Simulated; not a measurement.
**Mn(dadMe)Br2 (C₄H₈Br₂MnN₂) (sextet): single points with varied inputs**

Aim: run Mn(dadMe)Br2 (C₄H₈Br₂MnN₂) (sextet) under a spread of inputs, and see what each costs and gives.

Computed with an electronic-structure code, Gaussian basis. Level: the settings change from run to run.

**1. The relaxed structure**

The structure was relaxed beforehand with PBE-D4/def2-SVP.

17 atoms, charge 0, spin multiplicity 6.

Atoms are counted from 1 here; the program's logs count them from 0.

Bond lengths: Mn1–N2 2.129 Å, Mn1–N6 2.129 Å, Mn1–Br16 2.373 Å, Mn1–Br17 2.373 Å, N2–C3 1.447 Å, N2–C4 1.305 Å, C3–H8 1.111 Å, C3–H9 1.111 Å, C3–H10 1.110 Å, C4–C5 1.454 Å, C4–H11 1.109 Å, C5–N6 1.305 Å, C5–H12 1.109 Å, N6–C7 1.447 Å, C7–H13 1.111 Å, C7–H14 1.111 Å, C7–H15 1.110 Å. Angles: N2–Mn1–N6 78.3°, N2–Mn1–Br16 99.6°, N2–Mn1–Br17 127.5°, N6–Mn1–Br16 127.5°, N6–Mn1–Br17 99.3°, Br16–Mn1–Br17 120.3°, Mn1–N2–C3 125.2°, Mn1–N2–C4 112.4°, C3–N2–C4 121.0°, N2–C3–H8 108.2°, N2–C3–H9 112.9°, N2–C3–H10 109.5°, H8–C3–H9 109.9°, H8–C3–H10 106.7°, H9–C3–H10 109.5°, N2–C4–C5 117.9°, N2–C4–H11 122.0°, C5–C4–H11 120.0° and more.

Coordinates:

```
Mn   -1.2593    0.0081   -0.8912
N    -0.6885   -0.0559    1.1593
C    -1.5889    0.0947    2.2817
C     0.6042    0.0337    1.3180
C     1.4429   -0.0445    0.1330
N     0.8647    0.0547   -1.0333
C     1.6235   -0.0953   -2.2560
H    -2.2765    0.9393    2.0641
H    -1.0582    0.2764    3.2410
H    -2.2200   -0.8141    2.3744
H     1.0660    0.1658    2.3173
H     2.5374   -0.1899    0.2359
H     2.7033   -0.2856   -2.0748
H     1.1841   -0.9339   -2.8365
H     1.5080    0.8174   -2.8777
Br   -2.7428    1.8592   -0.8301
Br   -1.7000   -1.8303   -2.3251
```

**2. HSE06/def2-SVP**

This run has D3(BJ) dispersion, the search for lower states set to off.

The input, in.yaml:

```yaml
crystal:
  periodic: [false, false, false]
  atoms:
    - {symbol: Mn, position_ang: [-1.259348, 0.008144, -0.891188]}
    - {symbol: N, position_ang: [-0.688481, -0.055878, 1.159323]}
    - {symbol: C, position_ang: [-1.588877, 0.094705, 2.281715]}
    - {symbol: C, position_ang: [0.604165, 0.033693, 1.318020]}
    - {symbol: C, position_ang: [1.442913, -0.044476, 0.132952]}
    - {symbol: N, position_ang: [0.864738, 0.054689, -1.033286]}
    - {symbol: C, position_ang: [1.623544, -0.095252, -2.256011]}
    - {symbol: H, position_ang: [-2.276511, 0.939251, 2.064116]}
    - {symbol: H, position_ang: [-1.058185, 0.276449, 3.241018]}
    - {symbol: H, position_ang: [-2.219973, -0.814081, 2.374406]}
    - {symbol: H, position_ang: [1.066000, 0.165755, 2.317287]}
    - {symbol: H, position_ang: [2.537387, -0.189878, 0.235932]}
    - {symbol: H, position_ang: [2.703305, -0.285643, -2.074822]}
    - {symbol: H, position_ang: [1.184054, -0.933882, -2.836536]}
    - {symbol: H, position_ang: [1.508040, 0.817416, -2.877690]}
    - {symbol: Br, position_ang: [-2.742776, 1.859241, -0.830125]}
    - {symbol: Br, position_ang: [-1.699983, -1.830251, -2.325102]}
basis:
  gaussian: {orbitals: def2-SVP}
magnetization: {spin_polarized: true, initial_magnetization: 5}
hamiltonian: {xc: {name: HSE06}, dispersion: d3bj}
scf: {lower_state_search: off}
output: {forces: true}
```

On the command line:

```bash
$ dft run in.yaml --threads 4 --pin off --events-out ev --progress --plain --max-ram 9574MiB
```

What it wrote:

```text
Functional definition: HSE06
  name "HSE06"
  cite "Heyd, Scuseria & Ernzerhof, J. Chem. Phys. 118, 8207 (2003) doi:10.1063/1.1564060"
  cite "Krukau, Vydrov, Izmaylov & Scuseria, J. Chem. Phys. 125, 224106 (2006) doi:10.1063/1.2404663"
  cite "Heyd & Scuseria, J. Chem. Phys. 120, 7274 (2004) doi:10.1063/1.1668634"
  cite "Ernzerhof & Perdew, J. Chem. Phys. 109, 3313 (1998) doi:10.1063/1.476928"
  cite "Perdew, Burke & Ernzerhof, Phys. Rev. Lett. 77, 3865 (1996) doi:10.1103/PhysRevLett.77.3865"
  parent pbe
  parameter a = 0.25
  parameter omega = 0.11/bohr
  # The whole range is PBE's own exchange, as in plane waves. The composition of these papers is wPBEh.
  exchange = pbe_x - a*pbe_x_sr(omega) + a*exact_x_sr(omega)
  correlation = pbe_c
these checks for a lower state are left out or cut short: stability, starts, cluster_reference, orbital_swaps, neighbouring_geometries, increment
2250 factors; integrals over basis functions are off by at most 1.4e-3 eV
149 factors; integrals over basis functions are off by at most 2.3e-7 eV
mean field evaluation 1: about -178602.2712 eV, gradient 5.5e1 eV
mean field evaluation 2: about -178463.5066 eV, gradient 1.6e2 eV
mean field evaluation 4: about -178616.7412 eV, gradient 1.5e1 eV
mean field evaluation 8: about -178618.1713 eV, gradient 1.1e0 eV
mean field evaluation 16: about -178618.4686 eV, gradient 1.4e-2 eV
mean field evaluation 32: about -178618.4686 eV, gradient 3.2e-6 eV
mean field -178618.46864402 eV, -6564.1076507213 hartree, gradient 3.2e-6 eV, S^2 8.790206; 0 other end points of the search recorded, 0 dependent functions left out
the calculation of the forces begins
reference -178618.46870636 eV, -6564.1076530123 hartree; 73, 68 occupied and 146, 151 virtual orbitals, 2250 factors
Total energy: -178618.92729606 eV, -6564.1245058728 hartree
Atom 0 at    -1.259348     0.008144    -0.891188 Å, force    -0.389622     0.004240    -0.276244 eV/Å
Atom 1 at    -0.688481    -0.055878     1.159323 Å, force     1.354655     0.121277     0.783306 eV/Å
Atom 2 at    -1.588877     0.094705     2.281715 Å, force     0.019996    -0.017881     0.082528 eV/Å
Atom 3 at     0.604165     0.033693     1.318020 Å, force    -1.468861    -0.053233     0.255897 eV/Å
Atom 4 at     1.442913    -0.044476     0.132952 Å, force    -0.242436     0.039117    -1.475865 eV/Å
Atom 5 at     0.864738     0.054689    -1.033286 Å, force     1.195432    -0.117649     1.020684 eV/Å
Atom 6 at     1.623544    -0.095252    -2.256011 Å, force     0.084992     0.012040    -0.007060 eV/Å
Atom 7 at    -2.276511     0.939251     2.064116 Å, force     0.196979    -0.206742    -0.007113 eV/Å
Atom 8 at    -1.058185     0.276449     3.241018 Å, force    -0.125216    -0.055377    -0.264833 eV/Å
Atom 9 at    -2.219973    -0.814081     2.374406 Å, force     0.187821     0.219610    -0.065922 eV/Å
Atom 10 at     1.066000     0.165755     2.317287 Å, force    -0.121488    -0.013769    -0.261541 eV/Å
Atom 11 at     2.537387    -0.189878     0.235932 Å, force    -0.290437     0.028702    -0.026556 eV/Å
Atom 12 at     2.703305    -0.285643    -2.074822 Å, force    -0.291391     0.058111    -0.028661 eV/Å
Atom 13 at     1.184054    -0.933882    -2.836536 Å, force     0.059262     0.206414     0.189155 eV/Å
Atom 14 at     1.508040     0.817416    -2.877690 Å, force    -0.002423    -0.220549     0.199379 eV/Å
Atom 15 at    -2.742776     1.859241    -0.830125 Å, force    -0.167239     0.353517     0.066600 eV/Å
Atom 16 at    -1.699983    -1.830251    -2.325102 Å, force    -0.000023    -0.357826    -0.183756 eV/Å
Dipole moment:     1.696169    -0.011501     1.205693 e Å
Checks for a lower state left out: stability, starts, cluster_reference, orbital_swaps, neighbouring_geometries, increment
```

It took 16 s on 4 threads of Arm Neoverse V2, shared host; peak memory 1 GiB.

Largest force 1.576 eV/Å, dipole 10.00 D, ⟨S²⟩ 8.790.

**3. PBEsol/STO-3G**

Set apart from the defaults: relativity set to none, high accuracy.

Edit in.yaml of step 2 so:

```diff
@@ -21,6 +21,6 @@
 basis:
-  gaussian: {orbitals: def2-SVP}
+  gaussian: {orbitals: STO-3G}
 magnetization: {spin_polarized: true, initial_magnetization: 5}
-hamiltonian: {xc: {name: HSE06}, dispersion: d3bj}
-scf: {lower_state_search: off}
+hamiltonian: {xc: {name: PBEsol}, pseudopotentials: {relativity: none}}
+accuracy: high
 output: {forces: true}
```

Launched as before.

What it wrote:

```text
Functional definition: PBEsol
  name "PBEsol"
  cite "Perdew et al., Phys. Rev. Lett. 100, 136406 (2008) doi:10.1103/PhysRevLett.100.136406"
  cite "Perdew, Burke & Ernzerhof, Phys. Rev. Lett. 77, 3865 (1996) doi:10.1103/PhysRevLett.77.3865"
  parent pbesol
  exchange = pbesol_x
  correlation = pbesol_c
1915 factors; integrals over basis functions are off by at most 4.4e-8 eV
mean field evaluation 1: about -176387.3793 eV, gradient 1.0e2 eV
mean field evaluation 2: about -175814.5434 eV, gradient 1.7e2 eV
mean field evaluation 4: about -176505.2973 eV, gradient 4.4e1 eV
mean field evaluation 8: about -176526.1504 eV, gradient 1.2e0 eV
mean field evaluation 16: about -176525.9556 eV, gradient 1.1e-2 eV
mean field evaluation 32: about -176525.9556 eV, gradient 4.1e-8 eV
mean field evaluation 64: about -176525.1303 eV, gradient 1.8e0 eV
mean field -176525.95558418 eV, -6487.2092141284 hartree, gradient 4.1e-8 eV, S^2 8.788538; 6 other end points of the search recorded, 0 dependent functions left out
the calculation of the forces begins
reference -176525.95558762 eV, -6487.2092142547 hartree; 73, 68 occupied and 19, 24 virtual orbitals, 1915 factors
Total energy: -176525.95558762 eV, -6487.2092142547 hartree
Atom 0 at    -1.259348     0.008144    -0.891188 Å, force     1.153276    -0.007694     0.805365 eV/Å
Atom 1 at    -0.688481    -0.055878     1.159323 Å, force    -2.982519    -0.264227    -3.861974 eV/Å
Atom 2 at    -1.588877     0.094705     2.281715 Å, force    -1.090114     0.248357     1.289663 eV/Å
Atom 3 at     0.604165     0.033693     1.318020 Å, force     3.884776     0.139879     0.298261 eV/Å
Atom 4 at     1.442913    -0.044476     0.132952 Å, force     1.573964    -0.185939     3.557528 eV/Å
Atom 5 at     0.864738     0.054689    -1.033286 Å, force    -4.621500     0.322457    -1.523056 eV/Å
Atom 6 at     1.623544    -0.095252    -2.256011 Å, force     0.853275    -0.250040    -1.455399 eV/Å
Atom 7 at    -2.276511     0.939251     2.064116 Å, force    -0.046701     0.105883     0.098033 eV/Å
Atom 8 at    -1.058185     0.276449     3.241018 Å, force    -0.005981    -0.007735    -0.079798 eV/Å
Atom 9 at    -2.219973    -0.814081     2.374406 Å, force     0.007855    -0.078021     0.097910 eV/Å
Atom 10 at     1.066000     0.165755     2.317287 Å, force     0.007862    -0.115354    -0.024518 eV/Å
Atom 11 at     2.537387    -0.189878     0.235932 Å, force    -0.023874     0.125340     0.017101 eV/Å
Atom 12 at     2.703305    -0.285643    -2.074822 Å, force    -0.077992     0.008334     0.021932 eV/Å
Atom 13 at     1.184054    -0.933882    -2.836536 Å, force     0.073173    -0.105998    -0.076510 eV/Å
Atom 14 at     1.508040     0.817416    -2.877690 Å, force     0.094876     0.077379    -0.023405 eV/Å
Atom 15 at    -2.742776     1.859241    -0.830125 Å, force     0.927702    -1.299921    -0.036270 eV/Å
Atom 16 at    -1.699983    -1.830251    -2.325102 Å, force     0.271922     1.287300     0.895136 eV/Å
Dipole moment:     0.955687    -0.006365     0.679837 e Å
```

Wall time 17 s (4 threads of Arm Neoverse V2, shared host).

Largest force 4.887 eV/Å, dipole 5.63 D, ⟨S²⟩ 8.789.

**4. wB97X-V/def2-mTZVPP**

This run has relativity set to scalar.

Edit in.yaml of step 3 so:

```diff
@@ -21,6 +21,5 @@
 basis:
-  gaussian: {orbitals: STO-3G}
+  gaussian: {orbitals: def2-mTZVPP}
 magnetization: {spin_polarized: true, initial_magnetization: 5}
-hamiltonian: {xc: {name: PBEsol}, pseudopotentials: {relativity: none}}
-accuracy: high
-output: {forces: true}
+hamiltonian: {xc: {name: wB97X-V}, pseudopotentials: {relativity: scalar}}
+scf: {omitted_lower_state_checks: [starts]}
```

The command is unchanged.

What it wrote:

```text
Functional definition: wB97X-V
  name "wB97X-V"
  cite "Mardirossian & Head-Gordon, Phys. Chem. Chem. Phys. 16, 9904 (2014) doi:10.1039/C3CP54374A"
  cite "Becke, J. Chem. Phys. 107, 8554 (1997) doi:10.1063/1.475007"
  cite "Vydrov & Van Voorhis, J. Chem. Phys. 133, 244103 (2010) doi:10.1063/1.3521275"
  parameter omega = 0.3/bohr
  parameter cx = 0.167
  parameter cx1 = 0.603
  parameter cx2 = 1.194
  parameter css0 = 0.556
  parameter css1 = -0.257
  parameter cos0 = 1.219
  parameter cos1 = -1.850
  parameter b = 6.0
  parameter c = 0.01
  exchange = spin_sum(e_x_unif_sr(omega)*poly(b97_u_x, 1 - cx, cx1, cx2)) + cx*exact_x_sr(omega) + exact_x_lr(omega)
  correlation = spin_sum(e_c_pw_same_spin*poly(b97_u_same, css0, css1))
      + integral(e_c_pw_opposite_spin*poly(b97_u_opposite, cos0, cos1)) + vv10(b, c)
these checks for a lower state are left out or cut short: starts
2508 factors; integrals over basis functions are off by at most 1.2e-3 eV
552 factors; integrals over basis functions are off by at most 7.2e-6 eV
mean field evaluation 1: about -180171.8088 eV, gradient 3.5e1 eV
mean field evaluation 2: about -180171.9871 eV, gradient 4.1e1 eV
mean field evaluation 4: about -180177.7744 eV, gradient 5.2e0 eV
mean field evaluation 8: about -180178.1861 eV, gradient 9.1e-1 eV
mean field evaluation 16: about -180178.4005 eV, gradient 3.8e-2 eV
mean field evaluation 32: about -180178.4006 eV, gradient 2.3e-5 eV
mean field -180178.40057370 eV, -6621.4340917771 hartree, gradient 2.3e-5 eV, S^2 8.765617; 0 other end points of the search recorded, 0 dependent functions left out
reference -180178.40057139 eV, -6621.4340916923 hartree; 73, 68 occupied and 196, 201 virtual orbitals, 2508 factors
Total energy: -180178.40057139 eV, -6621.4340916923 hartree
Relativity: scalar
Checks for a lower state left out: starts
```

It took 73 s on 4 threads of Arm Neoverse V2, shared host; peak memory 2.5 GiB.

⟨S²⟩ 8.766.

**5. The runs in one table**

```tsv
level	charge	multiplicity	geometry	functions	energy (eV)	time
HSE06/def2-SVP	0	6	relaxed	219	-178618.927	16 s
PBEsol/STO-3G	0	6	relaxed	92	-176525.956	17 s
wB97X-V/def2-mTZVPP	0	6	relaxed	269	-180178.401	73 s
```

**6. Outcome**

| quantity | value |
| --- | --- |
| runs | 3 |
| quickest | HSE06/def2-SVP, 16 s |
| slowest | wB97X-V/def2-mTZVPP, 73 s |
| spread of total energies, same state and geometry | 3652.4 eV |
| dipole, same state and geometry | 5.63 to 10.00 D |

In words: wB97X-V/def2-mTZVPP took 5 times as long as HSE06/def2-SVP. The jobs differ in tasks and options as well as level. Total energies at one charge and spin differ by 3652 eV between levels, so only differences within one level mean anything. Some of these runs are scalar-relativistic and others not, which shifts the totals of all-electron atoms past neon by eV; core potentials, where a basis has them, take the core out of the total altogether. At the PBE-D4/def2-SVP geometry and in the same state, runs without warnings or point charges leave forces up to 4.89 eV/Å (PBEsol/STO-3G).
